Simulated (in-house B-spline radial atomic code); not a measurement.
# Np⁴⁵⁺: excited configurations

Aim: the energies of several excited configurations of Np⁴⁵⁺ above a reference configuration, each from its own self-consistent run.

The numbers are computed with in-house B-spline radial atomic code version 1 (Dirac-Hartree-Fock, average of configuration, Fermi nucleus, basis-set limit), except any that are marked as measured or tabulated.

## Step 1: What is computed

```
element       : neptunium (Z = 93)
charge        : +45
electrons     : 48
configuration : [Kr] 4d10 4f2
Hamiltonian   : Dirac-Coulomb
nucleus       : Fermi, rms radius 5.744 fm
```

Outer shells as boxes (Hund's rule):

[Kr] 4d10 4f2
```
[Kr] core
4d [↑↓][↑↓][↑↓][↑↓][↑↓]
4f [↑ ][↑ ][  ][  ][  ][  ][  ]
```

The boxes draw the filling by Hund's rule, which heavy ions in jj coupling don't follow; these runs average over all states of the configuration.

Input settings:

```ini
Z = 93
electrons = 48.0
configuration = [Kr] 4d10 4f2
hamiltonian = dirac
method = hf
spin_polarised = False
nucleus = fermi
rms_radius = 5.743554869145866
mass_number = 237
atomic_mass = 237.04817164
speed_of_light = 137.035999084
```

This reference run was done before. Its total energy is -27563.653673 hartree, and its levels are (the highest eight at most):

```
orbital  occupation  energy (eV)  <r> (bohr)
  3d5/2           6     -5688.36      0.1371
  4s1/2           2     -3321.58      0.2989
  4p1/2           2     -3151.57      0.2951
  4p3/2           4     -2859.87      0.3232
  4d3/2           4     -2590.63      0.3130
  4d5/2           6     -2533.43      0.3211
  4f5/2    0.857143     -2230.08      0.2931
  4f7/2     1.14286     -2213.60      0.2966
```

## Step 2: Configuration [Kr] 4d10 4f1 8p1

Settings: those of step 1 with these lines changed.

```diff
@@ -2,3 +2,3 @@
 electrons = 48.0
-configuration = [Kr] 4d10 4f2
+configuration = [Kr] 4d10 4f1 8p1
 hamiltonian = dirac
```

Results of the run (chosen fields of its result record, rounded):

```text
{
  "status": "converged",
  "iterations": 8,
  "energy [hartree]": {"total": -27502.425881, "kinetic": 34097.6135127, "nuclear": -67477.1934155, "coulomb": 6266.88670138, "exact_exchange": -389.732679666},
  "breit [hartree]": {"gaunt": 42.99611, "retardation": -4.487058, "frequency_dependence": -1.062035},
  "qed [hartree]": {"self_energy": 35.47998, "uehling": -8.995866, "wichmann_kroll": 0.4848147},
  "total_with_corrections [hartree]": -27437.9726646,
  "orbitals [hartree, bohr; first row names the columns]": [
    ["name", "occ", "eps", "<r>"],
    ["1s1/2", 2.0, -4469.2688, 0.01344],
    ["2s1/2", 2.0, -907.1291, 0.055594],
    ["2p1/2", 2.0, -876.74445, 0.04501],
    ["2p3/2", 4.0, -728.18083, 0.055332],
    ["3s1/2", 2.0, -288.75158, 0.14379],
    ["3p1/2", 2.0, -275.10023, 0.13505],
    ["3p3/2", 4.0, -239.88411, 0.15288],
    ["3d3/2", 4.0, -218.66222, 0.13178],
    ["3d5/2", 6.0, -211.61249, 0.13702],
    ["4s1/2", 2.0, -124.10121, 0.29776],
    ["4p1/2", 2.0, -117.8573, 0.2939],
    ["4p3/2", 4.0, -107.02434, 0.3217],
    ["4d3/2", 4.0, -97.146444, 0.31121],
    ["4d5/2", 6.0, -95.015811, 0.31917],
    ["4f5/2", 0.42857, -84.06348, 0.29062],
    ["4f7/2", 0.57143, -83.445735, 0.29405],
    ["8p1/2", 0.33333, -20.822194, 1.6401],
    ["8p3/2", 0.66667, -20.030511, 1.7056]
  ],
  "sum_r [bohr^k]": {"-1": 725.7185, "1": 10.57415, "2": 5.706716},
  "energy_minus_base [hartree]": 61.2277917,
  "energy_minus_base_with_corrections [hartree]": 61.2314022
}
```

It took 0.73 s on 1 thread, shared host.

energy_minus_base is the energy less that of the reference run.

## Step 3: Configuration [Kr] 4d10 4f1 8f1

Settings: those of step 2 with these lines changed.

```diff
@@ -2,3 +2,3 @@
 electrons = 48.0
-configuration = [Kr] 4d10 4f1 8p1
+configuration = [Kr] 4d10 4f1 8f1
 hamiltonian = dirac
```

From the record:

```text
{
  "status": "converged",
  "iterations": 10,
  "energy [hartree]": {"total": -27500.0708824, "kinetic": 34094.0179043, "nuclear": -67470.0735129, "coulomb": 6265.7001921, "exact_exchange": -389.715465954},
  "breit [hartree]": {"gaunt": 42.98373, "retardation": -4.485336, "frequency_dependence": -1.061376},
  "qed [hartree]": {"self_energy": 35.47811, "uehling": -8.995699, "wichmann_kroll": 0.4848028},
  "total_with_corrections [hartree]": -27435.6293841,
  "orbitals [hartree, bohr; first row names the columns]": [
    ["name", "occ", "eps", "<r>"],
    ["1s1/2", 2.0, -4469.3357, 0.01344],
    ["2s1/2", 2.0, -907.16497, 0.055593],
    ["2p1/2", 2.0, -876.78547, 0.045009],
    ["2p3/2", 4.0, -728.21591, 0.055332],
    ["3s1/2", 2.0, -288.76871, 0.14378],
    ["3p1/2", 2.0, -275.11755, 0.13505],
    ["3p3/2", 4.0, -239.90105, 0.15289],
    ["3d3/2", 4.0, -218.68154, 0.13178],
    ["3d5/2", 6.0, -211.63131, 0.13702],
    ["4s1/2", 2.0, -124.12147, 0.29778],
    ["4p1/2", 2.0, -117.87702, 0.29392],
    ["4p3/2", 4.0, -107.04535, 0.32172],
    ["4d3/2", 4.0, -97.168817, 0.31122],
    ["4d5/2", 6.0, -95.038371, 0.31918],
    ["4f5/2", 0.42857, -83.953392, 0.29222],
    ["4f7/2", 0.57143, -83.332794, 0.29572],
    ["8f5/2", 0.42857, -18.105586, 1.789],
    ["8f7/2", 0.57143, -18.055241, 1.7948]
  ],
  "sum_r [bohr^k]": {"-1": 725.642, "1": 10.68463, "2": 6.169611},
  "energy_minus_base [hartree]": 63.5827903,
  "energy_minus_base_with_corrections [hartree]": 63.5746827
}
```

It took 0.88 s on 1 thread, shared host.

## Step 4: [Kr] 4d9 4f2 8p1

Settings: those of step 3 with these lines changed.

```diff
@@ -2,3 +2,3 @@
 electrons = 48.0
-configuration = [Kr] 4d10 4f1 8f1
+configuration = [Kr] 4d9 4f2 8p1
 hamiltonian = dirac
```

From the record:

```text
{
  "status": "converged",
  "iterations": 8,
  "energy [hartree]": {"total": -27490.072857, "kinetic": 34082.7011059, "nuclear": -67452.5936351, "coulomb": 6266.48446684, "exact_exchange": -386.664794703},
  "breit [hartree]": {"gaunt": 42.92536, "retardation": -4.477884, "frequency_dependence": -1.061593},
  "qed [hartree]": {"self_energy": 35.47859, "uehling": -8.996252, "wichmann_kroll": 0.484835},
  "total_with_corrections [hartree]": -27425.6825572,
  "orbitals [hartree, bohr; first row names the columns]": [
    ["name", "occ", "eps", "<r>"],
    ["1s1/2", 2.0, -4469.5389, 0.01344],
    ["2s1/2", 2.0, -907.26915, 0.055586],
    ["2p1/2", 2.0, -876.92237, 0.045002],
    ["2p3/2", 4.0, -728.31513, 0.055321],
    ["3s1/2", 2.0, -288.60131, 0.14376],
    ["3p1/2", 2.0, -274.97147, 0.13502],
    ["3p3/2", 4.0, -239.736, 0.15285],
    ["3d3/2", 4.0, -218.54533, 0.13192],
    ["3d5/2", 6.0, -211.48526, 0.13717],
    ["4s1/2", 2.0, -123.93902, 0.29791],
    ["4p1/2", 2.0, -117.67122, 0.29406],
    ["4p3/2", 4.0, -106.85932, 0.32192],
    ["4d3/2", 3.6, -97.090873, 0.31122],
    ["4d5/2", 5.4, -94.965889, 0.31917],
    ["4f5/2", 0.85714, -83.880667, 0.29097],
    ["4f7/2", 1.1429, -83.266011, 0.2944],
    ["8p1/2", 0.33333, -20.817477, 1.6404],
    ["8p3/2", 0.66667, -20.026008, 1.706]
  ],
  "sum_r [bohr^k]": {"-1": 725.454, "1": 10.5545, "2": 5.693414},
  "energy_minus_base [hartree]": 73.5808157,
  "energy_minus_base_with_corrections [hartree]": 73.5215096
}
```

Run time: 0.83 s. Hardware: 1 thread, shared host.

Radial density 4πr²n(r) and radial functions P(r) = rR(r):

```
r (bohr)      4πr²n    4d5/2   4f7/2    8p3/2
 0.00153      41.20   0.0001  0.0000   0.0043
 0.00236      66.90   0.0005  0.0000   0.0093
 0.00364      99.80   0.0016  0.0000   0.0198
 0.00563      131.5   0.0052  0.0001   0.0408
 0.00870      145.0   0.0170  0.0003   0.0795
  0.0135      133.4   0.0531  0.0013   0.1424
  0.0208      129.9   0.1509  0.0063   0.2169
  0.0321      166.8   0.3824  0.0275   0.2480
  0.0497      173.2   0.8079  0.1079   0.1212
  0.0768      145.7   1.2408  0.3554  -0.1898
   0.119      169.1   0.9707  0.9251  -0.3079
   0.183      91.59  -0.5546  1.6973   0.1959
   0.283      86.76  -1.9808  1.9468   0.2967
   0.438      31.67  -1.3573  1.1126  -0.5255
   0.677      1.144  -0.2452  0.2224   0.5153
    1.05     0.3721  -0.0067  0.0082  -0.5536
    1.62     0.5238   0.0000  0.0000   0.6496
    2.50     0.1788   0.0000  0.0000   0.4510
    3.86  1.666e-05   0.0000  0.0000   0.0046
    5.97  2.432e-11   0.0000  0.0000   0.0000
```

Clear maxima of the radial density (full grid of the record): 0.0087, 0.040, 0.12, 0.28, 1.1, 2.0 bohr.

## Step 5: Configuration [Kr] 4d9 4f2 5f1

Settings: those of step 4 with these lines changed.

```diff
@@ -2,3 +2,3 @@
 electrons = 48.0
-configuration = [Kr] 4d9 4f2 8p1
+configuration = [Kr] 4d9 4f2 5f1
 hamiltonian = dirac
```

From the record:

```text
{
  "status": "converged",
  "iterations": 8,
  "energy [hartree]": {"total": -27518.2836089, "kinetic": 34109.2870448, "nuclear": -67562.6337126, "coulomb": 6322.10049628, "exact_exchange": -387.037437471},
  "breit [hartree]": {"gaunt": 42.92164, "retardation": -4.478537, "frequency_dependence": -1.060678},
  "qed [hartree]": {"self_energy": 35.47495, "uehling": -8.995781, "wichmann_kroll": 0.4848066},
  "total_with_corrections [hartree]": -27453.8999682,
  "orbitals [hartree, bohr; first row names the columns]": [
    ["name", "occ", "eps", "<r>"],
    ["1s1/2", 2.0, -4468.3391, 0.01344],
    ["2s1/2", 2.0, -906.0201, 0.055585],
    ["2p1/2", 2.0, -875.68244, 0.045001],
    ["2p3/2", 4.0, -727.06539, 0.05532],
    ["3s1/2", 2.0, -287.35697, 0.14378],
    ["3p1/2", 2.0, -273.72401, 0.13504],
    ["3p3/2", 4.0, -238.50205, 0.15289],
    ["3d3/2", 4.0, -217.30167, 0.13195],
    ["3d5/2", 6.0, -210.24393, 0.13721],
    ["4s1/2", 2.0, -122.84204, 0.29819],
    ["4p1/2", 2.0, -116.57119, 0.29437],
    ["4p3/2", 4.0, -105.78818, 0.32235],
    ["4d3/2", 3.6, -96.011924, 0.31173],
    ["4d5/2", 5.4, -93.894468, 0.31972],
    ["4f5/2", 0.85714, -82.786461, 0.29014],
    ["4f7/2", 1.1429, -82.175067, 0.29355],
    ["5f5/2", 0.42857, -48.643277, 0.5824],
    ["5f7/2", 0.57143, -48.407981, 0.58602]
  ],
  "sum_r [bohr^k]": {"-1": 726.6372, "1": 9.461425, "2": 2.920616},
  "energy_minus_base [hartree]": 45.3700638,
  "energy_minus_base_with_corrections [hartree]": 45.3040987
}
```

Run time: 0.71 s. Hardware: 1 thread, shared host.

## Step 6: Configuration [Kr] 4d9 4f2 5g1

Settings: those of step 5 with these lines changed.

```diff
@@ -2,3 +2,3 @@
 electrons = 48.0
-configuration = [Kr] 4d9 4f2 5f1
+configuration = [Kr] 4d9 4f2 5g1
 hamiltonian = dirac
```

From the record:

```text
{
  "status": "converged",
  "iterations": 8,
  "energy [hartree]": {"total": -27513.7924301, "kinetic": 34104.9449863, "nuclear": -67552.3831238, "coulomb": 6320.64502937, "exact_exchange": -386.999322058},
  "breit [hartree]": {"gaunt": 42.90909, "retardation": -4.475553, "frequency_dependence": -1.060832},
  "qed [hartree]": {"self_energy": 35.47624, "uehling": -8.996019, "wichmann_kroll": 0.4848194},
  "total_with_corrections [hartree]": -27449.417374,
  "orbitals [hartree, bohr; first row names the columns]": [
    ["name", "occ", "eps", "<r>"],
    ["1s1/2", 2.0, -4468.4546, 0.01344],
    ["2s1/2", 2.0, -906.1468, 0.055585],
    ["2p1/2", 2.0, -875.80709, 0.045001],
    ["2p3/2", 4.0, -727.19168, 0.05532],
    ["3s1/2", 2.0, -287.4308, 0.14375],
    ["3p1/2", 2.0, -273.80407, 0.13501],
    ["3p3/2", 4.0, -238.56226, 0.15285],
    ["3d3/2", 4.0, -217.38124, 0.1319],
    ["3d5/2", 6.0, -210.31895, 0.13716],
    ["4s1/2", 2.0, -122.78067, 0.29809],
    ["4p1/2", 2.0, -116.51375, 0.29426],
    ["4p3/2", 4.0, -105.72126, 0.32225],
    ["4d3/2", 3.6, -95.954387, 0.3116],
    ["4d5/2", 5.4, -93.834683, 0.31959],
    ["4f5/2", 0.85714, -82.737615, 0.29144],
    ["4f7/2", 1.1429, -82.124479, 0.29489],
    ["5g7/2", 0.44444, -44.048029, 0.5506],
    ["5g9/2", 0.55556, -43.986952, 0.55225]
  ],
  "sum_r [bohr^k]": {"-1": 726.527, "1": 9.428394, "2": 2.869698},
  "energy_minus_base [hartree]": 49.8612426,
  "energy_minus_base_with_corrections [hartree]": 49.7866928
}
```

Wall time 0.87 s (1 thread, shared host).

## Step 7: Energies above the reference

| net move | configuration | energy above the reference (eV) | with Breit, QED, recoil (eV) | largest <r> (bohr) |
| --- | --- | --- | --- | --- |
| 4d → 5f | [Kr] 4d9 4f2 5f1 | 1234.58 | 1232.79 | 0.586 |
| 4d → 5g | [Kr] 4d9 4f2 5g1 | 1356.79 | 1354.76 | 0.552 |
| 4f → 8p | [Kr] 4d10 4f1 8p1 | 1666.09 | 1666.19 | 1.71 |
| 4f → 8f | [Kr] 4d10 4f1 8f1 | 1730.18 | 1729.96 | 1.79 |
| 4d → 8p | [Kr] 4d9 4f2 8p1 | 2002.24 | 2000.62 | 1.71 |

Quantum defects of the promoted electron, δ = n − ζ/√(−2ε) with ζ = 46 and ε its orbital energy in hartree:

| promotion | δ |
| --- | --- |
| 4d → 5f | 0.330 |
| 4d → 5g | 0.097 |
| 4f → 8p | 0.780 |
| 4f → 8f | 0.350 |
| 4d → 8p | 0.779 |

**Reading.** The lowest of them is 4d → 5f at 1234.58 eV and the highest 4d → 8p at 2002.24 eV. Of those tabulated, the defect is largest for 8p (0.78) and least for 5g (0.10). Two partly filled shells share a symmetry and can mix in the average, which may lower the energy, for: 4d → 5f; 4f → 8f. These are averages over configurations, without correlation, not spectroscopic levels.
